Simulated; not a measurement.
**Tl3Ge: a listed cell, distorted in several ways**

Aim: see how energy, forces, stress and gap of Tl3Ge answer to swapped elements, distortions that keep the symmetry. Nothing is relaxed unless a step says so.

Method: DFT PBE, scalar-relativistic, plane waves, PAW.

### Step 1. Starting point

Symmetry: Pm-3m, No. 221, cubic system. The conventional cell has a = 4.819 Å, b = 4.819 Å, c = 4.819 Å, α = 90.00°, β = 90.00°, γ = 90.00°. Around Tl (site symmetry 4/mmm) lie 8 Tl at 3.41 Å and 4 Ge at 3.41 Å. Around Ge (site symmetry m-3m) lie 12 Tl at 3.41 Å.

Structure file:

```
Tl Ge
1.0
     4.81852    0.00000    0.00000
     0.00000    4.81852    0.00000
     0.00000    0.00000    4.81852
Tl Ge
3 1
Direct
  0.00000 0.50000 0.50000
  0.50000 0.00000 0.50000
  0.50000 0.50000 0.00000
  0.00000 0.00000 0.00000
```

The structure comes from the Materials Project (structure only).

### Step 2. One element swapped, cell strained: Ge → Si, first probe

What differs from the listed cell: Si takes all sites of Ge, and lengths are scaled by 0.990 as a first guess of the size; strain xx, yy, zz, yz, xz, xy = +4.2, +4.2, +4.2, +0.0, +0.0, +0.0 %.

Contents of input.yaml:

```yaml
crystal:
  lattice:
    - [4.9698540022, 0.0, 0.0]
    - [0.0, 4.9698540022, 0.0]
    - [0.0, 0.0, 4.9698540022]
  atoms:
    - { symbol: Tl, position: [0.0, 0.5, 0.5] }
    - { symbol: Tl, position: [0.5, 0.0, 0.5] }
    - { symbol: Tl, position: [0.5, 0.5, 0.0] }
    - { symbol: Si, position: [0.0, 0.0, 0.0] }
basis:
  ecutwfc: 420
kpoints:
  mp_grid: { grid: [4, 4, 4] }
hamiltonian:
  xc: pbe
scf:
  occupations: { method: gaussian, width: 0.1 }
output:
  forces: true
  stress: true
  eigenvalues: true
```

What it wrote:

```text
Warning: RAYON_NUM_THREADS=1 ignored (pool sized by the plan → 1); use --threads N
Engine: dft, aarch64-unknown-linux-gnu
Pseudopotentials: kind: paw
Pseudopotential: Tl, paw, valence charge 13, recommended cutoff 420 eV (normal), Tl.paw
Pseudopotential: Si, paw, valence charge 4, recommended cutoff 420 eV (normal), Si.paw
Functional definition: PBE
  parameter kappa = 0.804
  parameter beta = 0.06672455060314922
  exchange = pbe_x(kappa = kappa, mu = beta*pi^2/3)
  correlation = pbe_c(beta = beta)
Crystal: 4 atoms, lattice volume = 122.753 Å³
Basis set: ecut = 420 eV, 2373 PW (Γ), exchange–correlation on 72×72×72 points (8 copies of the dense FFT grid, shifted against one another)
Bands: 26, of which v1, the nominal top of the filled ones, is band 22 counted from 1 (21 counted from 0)
Symmetry: 48 space group operations
Space group: Pm-3m (ITA 221), of the structure as read, at distance tolerance 5.0e-5 Å
k-points: 10 of 64
Non-local potential: Tl, projectors of the file, l = 0: 2, l = 1: 2, l = 2: 2, l = 3: 1
Non-local potential: Si, projectors of the file, l = 0: 2, l = 1: 2, l = 2: 2
PAW form: soft (Blöchl's): semilocal exchange-correlation on the pseudo side does not see the compensation charge
PAW one-centre angular grid: Tl, 590 points (default); XC on 64 Gauss nodes
PAW one-centre angular grid: Si, 110 points (default); XC on 64 Gauss nodes
Initial density: superposition of atomic densities (neutral atoms: chi_scale 0, normalization atom), corrected by the library's trained network
Initial wavefunctions: pseudopotential atomic-orbital guess
Functional: x = pbe(κ = 0.804, μ = 0.2195149727645171), c = pbe(β = 0.06672455060314922)
SCF iter   1: F=—  HF=-34966.486665 eV  |F-HF|=—  |Δ(HF+E_count)|=         —  Δρ=1.90e-3  dr2=1.78e-2  ethr=1.77e-3  ⟨swp⟩=5.9  Hψ=1085  notcnv=0
preconditioner: auto → Kerker (q_TF=auto, 2.291 Å⁻¹)  [metal: Δε(μ)=0.073 eV  Ē_g=11.108 eV  σ=0.100 eV  W_gap=0.37  n_scr=26 (ndim 8)  ℏωp=22.0 eV  f_vac=0.000  D(μ)=6.87/eV (n_scr^D=80)]
SCF iter   2: F=—  HF=-34966.481593 eV  |F-HF|=—  |Δ(HF+E_count)|=   5.07e-3  Δρ=1.01e-3  dr2=4.59e-3  ethr=4.13e-5  ⟨swp⟩=1.2  Hψ=346  notcnv=0
SCF iter   3: F=—  HF=-34966.480726 eV  |F-HF|=—  |Δ(HF+E_count)|=   8.67e-4  Δρ=1.92e-4  dr2=1.52e-4  ethr=1.07e-5  ⟨swp⟩=1.9  Hψ=284  notcnv=0
SCF iter   4: F=—  HF=-34966.480711 eV  |F-HF|=—  |Δ(HF+E_count)|=   1.53e-5  Δρ=8.64e-5  dr2=2.31e-5  ethr=3.54e-7  ⟨swp⟩=2.2  Hψ=357  notcnv=0
SCF iter   5: F=—  HF=-34966.480733 eV  |F-HF|=—  |Δ(HF+E_count)|=   2.21e-5  Δρ=2.55e-5  dr2=1.81e-6  ethr=5.38e-8  ⟨swp⟩=2.3  Hψ=371  notcnv=0
SCF iter   6: F=-34966.480733 eV  HF=-34966.480733 eV  |F-HF|=7.29e-9  |Δ(HF+E_count)|=   1.34e-7  Δρ=6.24e-6  dr2=7.12e-8  ethr=2.33e-10  ⟨swp⟩=3.6  Hψ=1171  notcnv=0
SCF 1 converged in 6 iterations: F = -34966.480733 eV  dr2 = 7.12e-8
SCF converged after 6 iterations
Free energy (F): -34966.480733 eV
Harris-Foulkes:  -34966.480733 eV  (|F-HF|=7.29e-9)
Internal energy: -34966.446307 eV  (E = F + TS)
E sigma→0 (E₀):  -34966.463520 eV
Entropy (-TS):   -0.034426 eV (-8.606 meV/atom)
Fermi energy:    7.764408 eV
--- Per-component energies (eV) ---
  E_band       = -58.744572
  E_kinetic    = 1032.595216
  E_local      = -3138.953516  (includes V_loc(G=0)·N_el)
  E_nonlocal   = 977.472135
  E_hartree    = 1178.627528
  E_xc         = -743.170445
  E_vxc        = -467.304266  (∫ρ·V_xc dr)
  E_paw        = -31004.274028  (= ΣΔE_a)
  E_vpaw       = -819.801617  (= ΣTr[D̂ρ^β])
  E_aug_tail   = 0.000109  (compensation charges beyond the density's cutoff)
  E_ewald      = -3268.743305
  E_smearing   = -0.034426  (= −TS)
  E_closure    = -0.000000  (closes the sum)
  Σ components = -34966.480733   (vs F -34966.480733, Δ=0.00e0)
--- Forces (eV/Å), atoms counted from 1 ---
  atom   1  Tl     0.00000000    -0.00000000    -0.00000000
  atom   2  Tl     0.00000000    -0.00000000     0.00000000
  atom   3  Tl     0.00000000     0.00000000    -0.00000000
  atom   4  Si    -0.00000000     0.00000000     0.00000000
  max |Σ_I F_I| component: 6.20e-29 eV/Å
--- Stress (GPa, compression-positive) ---
       -2.933515       0.000000       0.000000
        0.000000      -2.933515      -0.000000
        0.000000       0.000000      -2.933515
  P = ⅓ Tr σ = -2.9335 GPa (-29.335 kbar)
--- Band table (eV; the first three rows and the last of 10) ---
  k-point 0: bands = ["-3.9543", "-3.9129", "-3.9129", "-3.9129", "-3.6894", "-3.6894", "-3.4798", "-3.4798", "-3.4798", "-3.4336", "-3.4336", "-3.2662", "-3.2522", "-3.2522", "-3.2522", "-1.6229", "3.0471", "4.0256", "4.0256", "5.9342", "5.9342", "5.9342", "10.2628", "10.2628", "10.2628", "12.0503"]
  k-point 1: bands = ["-3.8999", "-3.8840", "-3.8316", "-3.8316", "-3.6769", "-3.6307", "-3.4932", "-3.4896", "-3.4896", "-3.4889", "-3.4325", "-3.3561", "-3.3561", "-3.3131", "-3.2522", "-1.2275", "1.8400", "3.4391", "4.1213", "6.3995", "6.3995", "8.1029", "9.5278", "9.5278", "9.7429", "10.4530"]
  k-point 2: bands = ["-3.8859", "-3.7803", "-3.6558", "-3.6480", "-3.6480", "-3.5951", "-3.5951", "-3.5882", "-3.5396", "-3.5076", "-3.4662", "-3.4662", "-3.4371", "-3.3866", "-3.2521", "-0.0909", "0.0180", "3.4243", "4.2294", "7.3972", "7.3972", "8.1068", "8.1068", "8.7786", "9.5806", "11.5281"]
  k-point 9: bands = ["-3.8221", "-3.8221", "-3.8221", "-3.7959", "-3.6973", "-3.6973", "-3.6973", "-3.5003", "-3.5003", "-3.5003", "-3.4186", "-3.4186", "-3.2804", "-3.2804", "-3.2804", "1.7073", "2.4194", "2.4194", "2.4194", "5.0088", "5.0088", "5.0088", "5.1392", "12.6571", "12.6571", "12.6571"]
```

Wall time 3.1 s (1 thread of an Arm CPU, shared host); peak memory 0.34 GiB.

### Step 3. Substitution of an element, cell strained: Ge → Si

input.yaml, as its differences from that of step 2:

```diff
@@ -13,3 +13,3 @@
 kpoints:
-  mp_grid: { grid: [4, 4, 4] }
+  mp_grid: { grid: [8, 8, 8] }
 hamiltonian:
```

What it wrote:

```text
Warning: RAYON_NUM_THREADS=1 ignored (pool sized by the plan → 1); use --threads N
Engine: dft, aarch64-unknown-linux-gnu
Pseudopotentials: kind: paw
Pseudopotential: Tl, paw, valence charge 13, recommended cutoff 420 eV (normal), Tl.paw
Pseudopotential: Si, paw, valence charge 4, recommended cutoff 420 eV (normal), Si.paw
Functional definition: PBE
  parameter kappa = 0.804
  parameter beta = 0.06672455060314922
  exchange = pbe_x(kappa = kappa, mu = beta*pi^2/3)
  correlation = pbe_c(beta = beta)
Crystal: 4 atoms, lattice volume = 122.753 Å³
Basis set: ecut = 420 eV, 2373 PW (Γ), exchange–correlation on 72×72×72 points (8 copies of the dense FFT grid, shifted against one another)
Bands: 26, of which v1, the nominal top of the filled ones, is band 22 counted from 1 (21 counted from 0)
Symmetry: 48 space group operations
Space group: Pm-3m (ITA 221), of the structure as read, at distance tolerance 5.0e-5 Å
k-points: 35 of 512
Non-local potential: Tl, projectors of the file, l = 0: 2, l = 1: 2, l = 2: 2, l = 3: 1
Non-local potential: Si, projectors of the file, l = 0: 2, l = 1: 2, l = 2: 2
PAW form: soft (Blöchl's): semilocal exchange-correlation on the pseudo side does not see the compensation charge
PAW one-centre angular grid: Tl, 590 points (default); XC on 64 Gauss nodes
PAW one-centre angular grid: Si, 110 points (default); XC on 64 Gauss nodes
Initial density: superposition of atomic densities (neutral atoms: chi_scale 0, normalization atom), corrected by the library's trained network
Initial wavefunctions: pseudopotential atomic-orbital guess
Functional: x = pbe(κ = 0.804, μ = 0.2195149727645171), c = pbe(β = 0.06672455060314922)
SCF iter   1: F=—  HF=-34966.680585 eV  |F-HF|=—  |Δ(HF+E_count)|=         —  Δρ=9.60e-4  dr2=3.69e-3  ethr=1.77e-3  ⟨swp⟩=5.9  Hψ=3908  notcnv=0
preconditioner: auto → Kerker (q_TF=auto, 2.291 Å⁻¹)  [metal: Δε(μ)=0.032 eV  Ē_g=11.121 eV  σ=0.100 eV  W_gap=0.17  n_scr=26 (ndim 8)  ℏωp=22.0 eV  f_vac=0.000  D(μ)=2.88/eV (n_scr^D=18)]
SCF iter   2: F=—  HF=-34966.677392 eV  |F-HF|=—  |Δ(HF+E_count)|=   3.19e-3  Δρ=5.51e-4  dr2=1.11e-3  ethr=8.58e-6  ⟨swp⟩=2.5  Hψ=1725  notcnv=0
SCF iter   3: F=—  HF=-34966.677374 eV  |F-HF|=—  |Δ(HF+E_count)|=   1.79e-5  Δρ=1.37e-4  dr2=2.84e-5  ethr=2.59e-6  ⟨swp⟩=2.0  Hψ=1062  notcnv=0
SCF iter   4: F=—  HF=-34966.677395 eV  |F-HF|=—  |Δ(HF+E_count)|=   2.11e-5  Δρ=5.37e-5  dr2=7.34e-6  ethr=6.60e-8  ⟨swp⟩=2.1  Hψ=1613  notcnv=0
SCF iter   5: F=—  HF=-34966.677395 eV  |F-HF|=—  |Δ(HF+E_count)|=   5.87e-8  Δρ=1.36e-5  dr2=3.97e-7  ethr=1.71e-8  ⟨swp⟩=2.0  Hψ=1110  notcnv=0
SCF iter   6: F=-34966.677395 eV  HF=-34966.677395 eV  |F-HF|=1.95e-8  |Δ(HF+E_count)|=   1.18e-7  Δρ=4.01e-6  dr2=2.70e-8  ethr=2.33e-10  ⟨swp⟩=5.3  Hψ=3997  notcnv=0
SCF 1 converged in 6 iterations: F = -34966.677395 eV  dr2 = 2.70e-8
SCF converged after 6 iterations
Free energy (F): -34966.677395 eV
Harris-Foulkes:  -34966.677395 eV  (|F-HF|=1.95e-8)
Internal energy: -34966.663073 eV  (E = F + TS)
E sigma→0 (E₀):  -34966.670234 eV
Entropy (-TS):   -0.014322 eV (-3.580 meV/atom)
Fermi energy:    7.719676 eV
--- Per-component energies (eV) ---
  E_band       = -57.677978
  E_kinetic    = 1032.165986
  E_local      = -3139.939460  (includes V_loc(G=0)·N_el)
  E_nonlocal   = 977.306484
  E_hartree    = 1179.688786
  E_xc         = -743.482463
  E_vxc        = -467.678594  (∫ρ·V_xc dr)
  E_paw        = -31003.659210  (= ΣΔE_a)
  E_vpaw       = -818.906509  (= ΣTr[D̂ρ^β])
  E_aug_tail   = 0.000109  (compensation charges beyond the density's cutoff)
  E_ewald      = -3268.743305
  E_smearing   = -0.014322  (= −TS)
  E_closure    = -0.000000  (closes the sum)
  Σ components = -34966.677395   (vs F -34966.677395, Δ=0.00e0)
--- Forces (eV/Å), atoms counted from 1 ---
  atom   1  Tl     0.00000000     0.00000000     0.00000000
  atom   2  Tl    -0.00000000    -0.00000000     0.00000000
  atom   3  Tl     0.00000000    -0.00000000    -0.00000000
  atom   4  Si    -0.00000000     0.00000000     0.00000000
  max |Σ_I F_I| component: 4.11e-29 eV/Å
--- Stress (GPa, compression-positive) ---
       -2.981727      -0.000000       0.000000
        0.000000      -2.981727       0.000000
        0.000000       0.000000      -2.981727
  P = ⅓ Tr σ = -2.9817 GPa (-29.817 kbar)
--- Band table (eV; the first three rows and the last of 35) ---
  k-point 0: bands = ["-3.9004", "-3.8620", "-3.8620", "-3.8620", "-3.6483", "-3.6483", "-3.4382", "-3.4382", "-3.4382", "-3.3805", "-3.3805", "-3.2235", "-3.1996", "-3.1996", "-3.1996", "-1.6293", "2.9726", "4.0592", "4.0592", "5.9123", "5.9123", "5.9123", "10.2367", "10.2367", "10.2367", "12.0647"]
  k-point 1: bands = ["-3.8815", "-3.8582", "-3.8412", "-3.8412", "-3.6447", "-3.6326", "-3.4422", "-3.4405", "-3.4405", "-3.3947", "-3.3801", "-3.2359", "-3.2278", "-3.2278", "-3.1996", "-1.5312", "2.7069", "3.6242", "4.0865", "6.0305", "6.0305", "6.7266", "10.0343", "10.0892", "10.0892", "11.3869"]
  k-point 2: bands = ["-3.8486", "-3.8301", "-3.7809", "-3.7809", "-3.6356", "-3.5893", "-3.4521", "-3.4478", "-3.4478", "-3.4360", "-3.3795", "-3.3039", "-3.3039", "-3.2705", "-3.1996", "-1.2351", "1.8175", "3.4171", "4.1563", "6.3736", "6.3736", "8.0602", "9.5124", "9.5124", "9.7515", "10.4519"]
  k-point 34: bands = ["-3.7691", "-3.7691", "-3.7691", "-3.7605", "-3.6506", "-3.6506", "-3.6506", "-3.4485", "-3.4485", "-3.4485", "-3.3775", "-3.3775", "-3.2327", "-3.2327", "-3.2327", "1.5979", "2.4536", "2.4536", "2.4536", "4.9772", "4.9772", "4.9772", "5.1950", "12.5974", "12.5974", "12.5974"]
```

Run time: 9.3 s. Hardware: 1 thread of an Arm CPU, shared host; peak memory 0.38 GiB.

### Step 4. A change within the space group

Against the listed cell: strain xx, yy, zz, yz, xz, xy = +2.2, +2.2, +2.2, +0.0, +0.0, +0.0 %.

Contents of input.yaml:

```yaml
crystal:
  lattice:
    - [4.9261688038, 0.0, 0.0]
    - [0.0, 4.9261688038, 0.0]
    - [0.0, 0.0, 4.9261688038]
  atoms:
    - { symbol: Tl, position: [0.0, 0.5, 0.5] }
    - { symbol: Tl, position: [0.5, 0.0, 0.5] }
    - { symbol: Tl, position: [0.5, 0.5, 0.0] }
    - { symbol: Ge, position: [0.0, 0.0, 0.0] }
basis:
  ecutwfc: 420
kpoints:
  mp_grid: { grid: [10, 10, 10] }
hamiltonian:
  xc: pbe
scf:
  occupations: { method: gaussian, width: 0.1 }
output:
  forces: true
  stress: true
  eigenvalues: true
  populations: true
```

What it wrote:

```text
Warning: RAYON_NUM_THREADS=1 ignored (pool sized by the plan → 1); use --threads N
Engine: dft, aarch64-unknown-linux-gnu
Pseudopotentials: kind: paw
Pseudopotential: Tl, paw, valence charge 13, recommended cutoff 420 eV (normal), Tl.paw
Pseudopotential: Ge, paw, valence charge 14, recommended cutoff 420 eV (normal), Ge.paw
Functional definition: PBE
  parameter kappa = 0.804
  parameter beta = 0.06672455060314922
  exchange = pbe_x(kappa = kappa, mu = beta*pi^2/3)
  correlation = pbe_c(beta = beta)
Crystal: 4 atoms, lattice volume = 119.544 Å³
Basis set: ecut = 420 eV, 2325 PW (Γ), exchange–correlation on 72×72×72 points (8 copies of the dense FFT grid, shifted against one another)
Bands: 32, of which v1, the nominal top of the filled ones, is band 27 counted from 1 (26 counted from 0)
Symmetry: 48 space group operations
Space group: Pm-3m (ITA 221), of the structure as read, at distance tolerance 4.9e-5 Å
k-points: 56 of 1000
Non-local potential: Tl, projectors of the file, l = 0: 2, l = 1: 2, l = 2: 2, l = 3: 1
Non-local potential: Ge, projectors of the file, l = 0: 2, l = 1: 2, l = 2: 3, l = 3: 1
PAW form: soft (Blöchl's): semilocal exchange-correlation on the pseudo side does not see the compensation charge
PAW one-centre angular grid: Tl, 590 points (default); XC on 64 Gauss nodes
PAW one-centre angular grid: Ge, 590 points (default); XC on 64 Gauss nodes
Initial density: superposition of atomic densities (neutral atoms: chi_scale 0, normalization atom), corrected by the library's trained network
Initial wavefunctions: pseudopotential atomic-orbital guess
Functional: x = pbe(κ = 0.804, μ = 0.2195149727645171), c = pbe(β = 0.06672455060314922)
SCF iter   1: F=—  HF=-38626.696469 eV  |F-HF|=—  |Δ(HF+E_count)|=         —  Δρ=6.31e-4  dr2=5.99e-4  ethr=1.77e-3  ⟨swp⟩=6.2  Hψ=7220  notcnv=0
preconditioner: auto → Kerker (q_TF=auto, 2.382 Å⁻¹)  [metal: Δε(μ)=0.005 eV  Ē_g=14.577 eV  σ=0.100 eV  W_gap=0.03  n_scr=26 (ndim 8)  ℏωp=24.7 eV  f_vac=0.000  D(μ)=2.10/eV (n_scr^D=6)]
SCF iter   2: F=—  HF=-38626.692662 eV  |F-HF|=—  |Δ(HF+E_count)|=   3.81e-3  Δρ=3.91e-4  dr2=2.04e-4  ethr=1.13e-6  ⟨swp⟩=2.2  Hψ=3772  notcnv=0
SCF iter   3: F=—  HF=-38626.692743 eV  |F-HF|=—  |Δ(HF+E_count)|=   8.16e-5  Δρ=1.80e-4  dr2=5.30e-5  ethr=3.85e-7  ⟨swp⟩=2.0  Hψ=2581  notcnv=0
SCF iter   4: F=—  HF=-38626.692770 eV  |F-HF|=—  |Δ(HF+E_count)|=   2.70e-5  Δρ=7.11e-5  dr2=7.00e-6  ethr=1.00e-7  ⟨swp⟩=2.0  Hψ=3213  notcnv=0
SCF iter   5: F=—  HF=-38626.692771 eV  |F-HF|=—  |Δ(HF+E_count)|=   7.58e-7  Δρ=3.49e-5  dr2=1.30e-6  ethr=1.32e-8  ⟨swp⟩=2.4  Hψ=3231  notcnv=0
SCF iter   6: F=—  HF=-38626.692772 eV  |F-HF|=—  |Δ(HF+E_count)|=   1.02e-6  Δρ=9.27e-6  dr2=1.02e-7  ethr=2.45e-9  ⟨swp⟩=2.0  Hψ=3238  notcnv=0
SCF iter   7: F=-38626.692772 eV  HF=-38626.692772 eV  |F-HF|=1.46e-10  |Δ(HF+E_count)|=   3.20e-9  Δρ=1.35e-6  dr2=2.65e-9  ethr=1.89e-10  ⟨swp⟩=6.4  Hψ=6401  notcnv=0
SCF 1 converged in 7 iterations: F = -38626.692772 eV  dr2 = 2.65e-9
SCF converged after 7 iterations
Free energy (F): -38626.692772 eV
Harris-Foulkes:  -38626.692772 eV  (|F-HF|=1.46e-10)
Internal energy: -38626.682233 eV  (E = F + TS)
E sigma→0 (E₀):  -38626.687503 eV
Entropy (-TS):   -0.010539 eV (-2.635 meV/atom)
Fermi energy:    8.579206 eV
--- Per-component energies (eV) ---
  E_band       = -181.487624
  E_kinetic    = 1106.450703
  E_local      = -5191.480024  (includes V_loc(G=0)·N_el)
  E_nonlocal   = 1365.346987
  E_hartree    = 2073.890190
  E_xc         = -765.401272
  E_vxc        = -487.557617  (∫ρ·V_xc dr)
  E_paw        = -32507.249349  (= ΣΔE_a)
  E_vpaw       = -1122.027322  (= ΣTr[D̂ρ^β])
  E_aug_tail   = 0.000403  (compensation charges beyond the density's cutoff)
  E_ewald      = -4708.239872
  E_smearing   = -0.010539  (= −TS)
  E_closure    = -0.000000  (closes the sum)
  Σ components = -38626.692772   (vs F -38626.692772, Δ=0.00e0)
--- Forces (eV/Å), atoms counted from 1 ---
  atom   1  Tl     0.00000000    -0.00000000     0.00000000
  atom   2  Tl     0.00000000    -0.00000000     0.00000000
  atom   3  Tl    -0.00000000     0.00000000     0.00000000
  atom   4  Ge    -0.00000000     0.00000000     0.00000000
  max |Σ_I F_I| component: 7.57e-29 eV/Å
--- Stress (GPa, compression-positive) ---
       -1.682200       0.000000       0.000000
       -0.000000      -1.682200       0.000000
        0.000000       0.000000      -1.682200
  P = ⅓ Tr σ = -1.6822 GPa (-16.822 kbar)
--- Band table (eV; the first three rows and the last of 56) ---
  k-point 0: bands = ["-16.0031", "-16.0031", "-16.0031", "-16.0030", "-16.0030", "-3.0341", "-2.9849", "-2.9849", "-2.9849", "-2.7676", "-2.7676", "-2.5397", "-2.5397", "-2.5397", "-2.4659", "-2.4659", "-2.3071", "-2.2727", "-2.2727", "-2.2727", "-1.1672", "3.1474", "5.0298", "5.0298", "6.7332", "6.7332", "6.7332", "11.3023", "11.3023", "11.3023", "12.9910", "12.9910"]
  k-point 1: bands = ["-16.0031", "-16.0031", "-16.0031", "-16.0030", "-16.0029", "-3.0207", "-2.9822", "-2.9707", "-2.9707", "-2.7651", "-2.7565", "-2.5426", "-2.5415", "-2.5415", "-2.4758", "-2.4657", "-2.3157", "-2.2925", "-2.2925", "-2.2727", "-1.1051", "3.0267", "4.6216", "5.0473", "6.8139", "6.8139", "7.3451", "11.1427", "11.2091", "11.2091", "12.5543", "12.8456"]
  k-point 2: bands = ["-16.0031", "-16.0031", "-16.0031", "-16.0029", "-16.0028", "-2.9828", "-2.9748", "-2.9291", "-2.9291", "-2.7584", "-2.7252", "-2.5502", "-2.5469", "-2.5469", "-2.5053", "-2.4652", "-2.3479", "-2.3479", "-2.3404", "-2.2727", "-0.9186", "2.5959", "4.1568", "5.0948", "7.0512", "7.0512", "8.4632", "10.8252", "10.8310", "10.8310", "11.8030", "12.7421"]
  k-point 55: bands = ["-16.0033", "-16.0033", "-16.0033", "-16.0023", "-16.0023", "-2.9294", "-2.8871", "-2.8871", "-2.8871", "-2.7619", "-2.7619", "-2.7619", "-2.5414", "-2.5414", "-2.5414", "-2.4754", "-2.4754", "-2.3124", "-2.3124", "-2.3124", "1.5192", "3.3635", "3.3635", "3.3635", "5.7495", "5.7495", "5.7495", "6.0095", "13.8876", "13.8876", "13.8876", "16.6940"]
--- Löwdin populations: 4 sites ---
  site symbol       q [e]
     0     Tl     13.0018
     1     Tl     13.0018
     2     Tl     13.0018
     3     Ge     13.9275
  spilling = 0.001268 (of n_electrons = 53.000000)
```

Run time: 23 s. Hardware: 1 thread of an Arm CPU, shared host; peak memory 0.44 GiB.

Site by site:

| atom | Löwdin electrons |
| --- | --- |
| Tl1 | 13.00 |
| Tl2 | 13.00 |
| Tl3 | 13.00 |
| Ge4 | 13.93 |

(Part 1 of 2 ends here.)
